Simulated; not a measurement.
Cr3Ni under changes of volume

One of the cells (11.943 Å³/atom); the others are scaled copies at fixed shape and fractional positions:

```xyz
4
Lattice="0.0000 2.8799 2.8799 2.8799 0.0000 2.8799 2.8799 2.8799 0.0000" Properties=species:S:1:pos:R:3 pbc="T T T"
Ni    0.0000    0.0000    0.0000
Cr    2.8799    2.8799    2.8799
Cr    1.4400    1.4400    1.4400
Cr    4.3199    4.3199    4.3199
```

The cell comes from a database or a generator and needn't be the stable form of this composition.

| Item | Value |
| --- | --- |
| Program | unnamed code |
| Functional | PBE |
| Potentials or basis | built-in PAW |
| Cutoff | 420 eV (not typed: the program's choice for these potentials) |
| k mesh | 8 × 8 × 8 |
| Occupations | fermi-dirac, width 0.05 eV |
| Spin | collinear spin, ferromagnetic start |
| Starting moments | [1.0, 3.0, 3.0, 3.0] μB |

```tsv
volume (Å³/atom)	energy over the lowest point (meV/atom)	pressure (GPa)	moment (μB per cell)
11.227	?	?	?
11.465	10.81	7.5	3.26
11.704	2.68	3.6	3.39
11.943	0.00	0.2	3.52
12.182	1.99	-2.7	3.63
12.421	8.08	-5.2	3.73
12.660	17.57	-7.2	3.83
```

Problem. What does the run at 11.227 Å³/atom give?

Solution. Energy over the lowest point 25.50 meV/atom; pressure 12.2 GPa; moment 3.15 μB per cell.

Worked out: A Birch-Murnaghan fit of order 3 (a polynomial in V^(-2/3)) to the other rows has its minimum at 11.95 Å³/atom with B0 = V·E''(V) = 156 GPa and B' = 6.5. It gives 25.19 meV/atom at 11.227 Å³/atom, against the run's 25.50, and -dE/dV = 12.0 GPa, against 12.2. A parabola through the other rows of the moment, of slope 0.617 μB per Å³/atom there, extrapolates to 3.12 μB, against the run's 3.15.

Energies are extrapolated to zero smearing.

Caveats: the starting moments weren't kept.

Timing: 7 timed runs behind this (PBE single point; inputs of 4 atoms) took 4.8 to 5.6 s of wall time each (median 5.3 s), on 2 threads of AMD EPYC 9R14 (Zen 4). Launch command: `dft run input.yaml --threads 2 --pin off --max-ram 5120MiB --backend cpu --events-out ev --progress --plain --runs-dir out`. The hosts were shared, so the times are rough. The program was a development build.
